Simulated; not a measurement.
# RbAu: what changed settings do, part 2 of 2

The task: vary one input for RbAu at random, run each variation, and where one fails, undo its changes one group at a time.

DFT PBE, scalar-relativistic, plane waves, PAW for the reference; the trials change it, as their inputs show. The steps go on from the part before.

These settings were drawn at random to show what each does; none of the numbers is a converged property of the crystal.

The input of step 2, to which the differences refer:

```yaml
crystal:
  lattice:
    - [4.098, 0.0, 0.0]
    - [0.0, 4.098, 0.0]
    - [0.0, 0.0, 4.098]
  atoms:
    - { symbol: Rb, position: [0.5, 0.5, 0.5] }
    - { symbol: Au, position: [0.0, 0.0, 0.0] }
basis:
  ecutwfc: 420
kpoints:
  mp_grid: { grid: [4, 4, 4] }
hamiltonian:
  xc: pbe
scf:
  occupations: { method: gaussian, width: 0.1 }
output:
  forces: true
  stress: true
  eigenvalues: true
```

### 7 Trial 3, without the unknown key

input.yaml reads:

```yaml
crystal:
  lattice:
    - [4.098, 0.0, 0.0]
    - [0.0, 4.098, 0.0]
    - [0.0, 0.0, 4.098]
  atoms:
    - { symbol: Rb, position: [0.855, 0.882, 1.466] }
    - { symbol: Au, position: [0.355, 0.382, 0.966] }
total_charge: -0.1
basis:
  ecutwfc: 420
  ecutrho_ratio: 10
kpoints:
  mp_grid: { grid: [4, 4, 3] }
hamiltonian:
  xc: lda
scf:
  occupations: { method: gaussian, width: 0.1 }
  max_iter: 96
output:
  forces: true
  stress: true
  eigenvalues: true
```

On the command line:

```sh
$ dft run input.yaml --threads 1 --pin off --max-ram 1331MiB --backend cpu --events-out ev --progress --plain --runs-dir out
```

What it wrote, shortened:

```text
Warning: crystal.symmetry: narrowed to the stabiliser of the k-point mesh — unitary ops 48 → 16; excluded 32 operations that carry a point of the 4×4×3 mesh (shift [0, 0, 0]) off the mesh (the run samples exactly the mesh kpoints.mp_grid names, as under crystal.symmetry.detect: false, and [...]
Warning: RAYON_NUM_THREADS=1 ignored (pool sized by the plan → 1); use --threads N
[...]
Pseudopotentials: kind: paw
Pseudopotential: Rb, paw, valence charge 9, recommended cutoff 420 eV (normal), Rb.paw
Pseudopotential: Au, paw, valence charge 19, recommended cutoff 420 eV (normal), Au.paw
Functional definition: SPW92
[...]
Crystal: 2 atoms, lattice volume = 68.820 Å³
Basis set: ecut = 420 eV, 1357 PW (Γ)
Bands: 19, of which v1, the nominal top of the filled ones, is band 14 counted from 1 (13 counted from 0)
Symmetry: 16 space group operations
k-points: 12 of 48
[...]
SCF iter   1: F=—  HF=-16035.233886 eV  |F-HF|=—  |Δ(HF+E_count)|=         —  Δρ=1.69e-2  dr2=2.98e-1  ethr=1.77e-3  ⟨swp⟩=5.8  Hψ=1152  notcnv=0
[...]
SCF iter   7: F=-16035.154249 eV  HF=-16035.154249 eV  |F-HF|=2.03e-9  |Δ(HF+E_count)|=   2.90e-8  Δρ=2.62e-6  dr2=7.16e-9  ethr=3.56e-10  ⟨swp⟩=8.8  Hψ=1038  notcnv=0
[...]
SCF converged after 7 iterations
Free energy (F): -16035.154249 eV
[...]
E sigma→0 (E₀):  -16035.153215 eV
Entropy (-TS):   -0.002068 eV (-1.034 meV/atom)
Fermi energy:    7.864278 eV
[...]
--- Forces (eV/Å), atoms counted from 1 ---
  atom   1  Rb     0.00000000     0.00000000     0.00000000
  atom   2  Au    -0.00000000    -0.00000000     0.00000000
[...]
--- Stress (GPa, compression-positive) ---
       -2.559107       0.000000       0.000000
        0.000000      -2.559107       0.000000
        0.000000       0.000000      -4.047680
  P = ⅓ Tr σ = -3.0553 GPa (-30.553 kbar)
--- Band table (eV; the first three rows and the last of 12) ---
  k-point 0: bands = ["-97.3407", "-48.6710", "-48.6549", "-48.6549", "-20.0020", "-3.9750", "-3.9746", "-3.9746", "2.8460", "3.8302", "3.8475", "4.3466", "4.3466", "4.3587", "11.4343", "11.4369", "13.1197", "13.1245", "13.1245"]
[...]
```

It took 3.6 s on 1 thread of an x86-64 CPU, shared host; peak memory 0.35 GiB.

The run converges in 7 SCF iterations on 12 irreducible k-points: pressure -3.06 GPa (with the neutralising background of the charged cell), no gap on the mesh. It warns that the mesh lowers the symmetry.

### 8 Trial 4

Edit input.yaml of step 2 so:

```diff
@@ -15,3 +15,5 @@
 scf:
-  occupations: { method: gaussian, width: 0.1 }
+  occupations: { method: cold, width: 0.0051 }
+  convergence: { dr2_threshold: 0 }
+  max_iter: 91
 output:
@@ -20 +22,3 @@
   eigenvalues: true
+magnetization:
+  spin_polarized: true
```

On the command line:

```sh
$ dft run input.yaml --threads 1 --pin off --max-ram 1331MiB --backend cpu --events-out ev --progress --plain --runs-dir out
```

What it wrote:

```text
Error: invalid value for `scf.convergence.dr2_threshold`: must be finite and > 0; got 0 eV
```

Wall time 0.03 s (1 thread, shared host); peak memory 0.05 GiB.

The program refuses the input.

### 9 Trial 4, with the SCF limits set back

Edit input.yaml of step 8 so:

```diff
@@ -16,3 +16,2 @@
   occupations: { method: cold, width: 0.0051 }
-  convergence: { dr2_threshold: 0 }
   max_iter: 91
```

On the command line:

```sh
$ dft run input.yaml --threads 1 --pin off --max-ram 1331MiB --backend cpu --events-out ev --progress --plain --runs-dir out
```

What it wrote, shortened:

```text
Warning: RAYON_NUM_THREADS=1 ignored (pool sized by the plan → 1); use --threads N
band count auto-derived: 19 (N_el = 28.0; filled up to band 14; 18 by the electrons, moments and atoms)
[...]
Pseudopotentials: kind: paw
Pseudopotential: Rb, paw, valence charge 9, recommended cutoff 420 eV (normal), Rb.paw
Pseudopotential: Au, paw, valence charge 19, recommended cutoff 420 eV (normal), Au.paw
Functional definition: PBE
[...]
Crystal: 2 atoms, lattice volume = 68.820 Å³
Basis set: ecut = 420 eV, 1357 PW (Γ), exchange–correlation on 60×60×60 points (8 copies of the dense FFT grid, shifted against one another)
Bands: 19, of which v1, the nominal top of the filled ones, is band 14 counted from 1 (13 counted from 0)
Symmetry: 48 space group operations
Space group: Pm-3m (ITA 221), of the structure as read, at distance tolerance 4.1e-5 Å
k-points: 10 of 64
[...]
Free energy (F): -16417.174541 eV
[...]
E sigma→0 (E₀):  -16417.174541 eV
Fermi energy:    7.457872 eV
Step filling:    the computed levels leave a gap of 0.2181 eV = 42.8 smearing widths at the electron count; against every level under it full and every level over it empty, smearing changes F+E_penalty+E_count by +1.78e-204 meV and its σ→0 estimate by -1.33e-200 meV
[...]
--- Forces (eV/Å), atoms counted from 1 ---
  atom   1  Rb    -0.00000000    -0.00000000    -0.00000000
  atom   2  Au     0.00000000     0.00000000     0.00000000
[...]
--- Stress (GPa, compression-positive) ---
        1.225877       0.000000       0.000000
        0.000000       1.225877       0.000000
        0.000000       0.000000       1.225877
  P = ⅓ Tr σ = 1.2259 GPa (12.259 kbar)
--- Band table (eV; the first three rows and the last of 20) ---
  k-point 0 ↑: bands = ["-96.6799", "-48.1352", "-48.1352", "-48.1352", "-19.7517", "-3.7284", "-3.7284", "-3.7284", "3.3999", "4.2961", "4.2961", "4.7983", "4.7983", "4.7983", "12.0027", "12.0027", "13.6611", "13.6611", "13.6611"]
[...]
```

It took 3.9 s on 1 thread of an x86-64 CPU, shared host; peak memory 0.32 GiB.

The run converges in 12 SCF iterations on 10 irreducible k-points: energy 0.12 meV per atom below the reference, pressure 1.23 GPa, gap between the k-points 0.22 eV, cell moment 0.00 μB. It warns that no starting moments were given; that the state wasn't tested for a lower one.

### 10 Trial 5

Edit input.yaml of step 2 so:

```diff
@@ -11,7 +11,8 @@
 kpoints:
-  mp_grid: { grid: [4, 4, 4] }
+  mp_grid: { kspacing: 0.44 }
 hamiltonian:
-  xc: pbe
+  xc: pbesol
+  hubbard: { sites: [{ species: Au, l: d, u_eff: 2.8 }], projectors: atomic }
 scf:
-  occupations: { method: gaussian, width: 0.1 }
+  occupations: { method: tetrahedron_uncorrected }
 output:
```

On the command line:

```sh
$ dft run input.yaml --threads 1 --pin off --max-ram 1331MiB --backend cpu --events-out ev --progress --plain --runs-dir out
```

What it wrote, shortened:

```text
Warning: RAYON_NUM_THREADS=1 ignored (pool sized by the plan → 1); use --threads N
band count auto-derived: 19 (N_el = 28.0; filled up to band 14; 18 by the electrons, moments and atoms)
[...]
Pseudopotentials: kind: paw
Pseudopotential: Rb, paw, valence charge 9, recommended cutoff 420 eV (normal), Rb.paw
Pseudopotential: Au, paw, valence charge 19, recommended cutoff 420 eV (normal), Au.paw
Functional definition: PBEsol
[...]
Crystal: 2 atoms, lattice volume = 68.820 Å³
Basis set: ecut = 420 eV, 1357 PW (Γ), exchange–correlation on 60×60×60 points (8 copies of the dense FFT grid, shifted against one another)
Bands: 19, of which v1, the nominal top of the filled ones, is band 14 counted from 1 (13 counted from 0)
Symmetry: 48 space group operations
Space group: Pm-3m (ITA 221), of the structure as read, at distance tolerance 4.1e-5 Å
k-points: 10 of 64
[...]
SCF iter   1: F=—  HF=-16227.093071 eV  |F-HF|=—  |Δ(HF+E_count)|=         —  Δρ=9.93e-2  dr2=1.18e1  ethr=3.10e-3  ⟨swp⟩=5.8  Hψ=1007  notcnv=0
[...]
SCF iter   9: F=-16224.198217 eV  HF=-16224.198217 eV  |F-HF|=5.41e-9  |Δ(HF+E_count)|=   4.22e-7  Δρ=4.83e-6  dr2=2.75e-8  ethr=3.57e-10  ⟨swp⟩=8.1  Hψ=839  notcnv=0
[...]
SCF converged after 9 iterations
Free energy (F): -16224.198217 eV
[...]
E sigma→0 (E₀):  -16224.198217 eV
Fermi energy:    7.221751 eV
[...]
--- Forces (eV/Å), atoms counted from 1 ---
  atom   1  Rb    -0.00000000     0.00000000     0.00000000
  atom   2  Au    -0.00000000     0.00000000    -0.00000000
[...]
--- Stress (GPa, compression-positive) ---
       -0.381608      -0.000000       0.000000
       -0.000000      -0.381608       0.000000
        0.000000       0.000000      -0.381608
  P = ⅓ Tr σ = -0.3816 GPa (-3.816 kbar)
--- Band table (eV; the first three rows and the last of 10) ---
  k-point 0: bands = ["-96.7424", "-48.1582", "-48.1582", "-48.1582", "-19.8292", "-3.8109", "-3.8109", "-3.8109", "2.7893", "2.7893", "3.2079", "3.4064", "3.4064", "3.4064", "11.7746", "11.7746", "13.4702", "13.4702", "13.4702"]
[...]
Occupation matrices written to <dir>
```

Wall time 2.8 s (1 thread of an x86-64 CPU, shared host); peak memory 0.31 GiB.

The run converges in 9 SCF iterations on 10 irreducible k-points: pressure -0.38 GPa, gap between the k-points 0.10 eV. Under a U the state reached may not be the lowest.

### 11 Trial 6

input.yaml reads:

```yaml
crystal:
  lattice:
    - [4.5179375154, 0.0, 0.0]
    - [0.0, 4.5179375154, 0.0]
    - [0.0, 0.0, 4.5179375154]
  atoms:
    - { symbol: Rb, position: [0.5, 0.5, 0.5] }
    - { symbol: Au, position: [0.0, 0.0, 0.0] }
basis:
  ecutwfc: "34 Ry"
kpoints:
  mp_grid: { kspacing: 1.4 }
hamiltonian:
  xc: pbe
  hubbard: { sites: [{ species: Au, l: d, u_eff: 2.6 }] }
scf:
  occupations: { method: fermi_dirac, width: "600 K" }
  lower_state_search: "off"
  mixing: { beta: 0.083 }
  convergence: { dr2_threshold: "1e-6 eV" }
  max_iter: 87
output:
  forces: true
  stress: true
  eigenvalues: true
  polarization: {}
```

On the command line:

```sh
$ dft run input.yaml --threads 1 --pin off --max-ram 1331MiB --backend cpu --events-out ev --progress --plain --runs-dir out
```

What it wrote:

```text
Error: output.polarization with scf.occupations: <smearing|tetrahedron|explicit> — the Berry phase is that of a manifold of filled bands, the same in number at every k-point — a smearing, tetrahedron or explicit fill defines no such manifold; use scf.occupations.method: fixed on an insulating deck
```

Wall time 0.03 s (1 thread, shared host); peak memory 0.05 GiB.

The program refuses the input.

### 12 Trial 6, with the occupations set back

Edit input.yaml of step 11 so:

```diff
@@ -16,3 +16,3 @@
 scf:
-  occupations: { method: fermi_dirac, width: "600 K" }
+  occupations: { method: gaussian, width: 0.1 }
   lower_state_search: "off"
```

On the command line:

```sh
$ dft run input.yaml --threads 1 --pin off --max-ram 1331MiB --backend cpu --events-out ev --progress --plain --runs-dir out
```

What it wrote:

```text
Error: output.polarization with scf.occupations: <smearing|tetrahedron|explicit> — the Berry phase is that of a manifold of filled bands, the same in number at every k-point — a smearing, tetrahedron or explicit fill defines no such manifold; use scf.occupations.method: fixed on an insulating deck
```

Run time: 0.03 s. Hardware: 1 thread, shared host; peak memory 0.05 GiB.

The program refuses the input.

The trial was not followed further.

### 13 Summary of the trials

What follows sums up all 2 parts.

| trial | keys drawn | first outcome | set back | last run, energy against the reference (per atom) | its CPU time |
| --- | --- | --- | --- | --- | --- |
| 1 | the Hubbard term, the charge, the dispersion correction, the k-points, the occupations | converged | none | n/a | 5.5 s |
| 2 | the Hubbard term, the dispersion correction, the spin settings | refused | the dispersion correction | n/a | 8.4 s |
| 3 | the structure, the charge, the k-points, the density cutoff, an unknown key, the functional | refused | an unknown key | n/a | 3.5 s |
| 4 | the SCF limits, the occupations, the spin settings | refused | the SCF limits | -0.12 meV | 3.8 s |
| 5 | the Hubbard term, the k-points, the occupations, the functional | converged | none | n/a | 2.7 s |
| 6 | the Hubbard term, the structure, the wavefunction cutoff, the SCF limits, the k-points, the mixing, the occupations, the outputs asked, the search for lower states | refused | the occupations | n/a | under 0.1 s |

Of the 6 drawn inputs in this table 2 converged at once. Energies (at zero smearing) are compared only where functional, U, dispersion, potentials, charge, fields and number of atoms are the reference's. The inputs are trials, many of them unsound on purpose. Their numbers show the effect of the settings and aren't properties of the material.
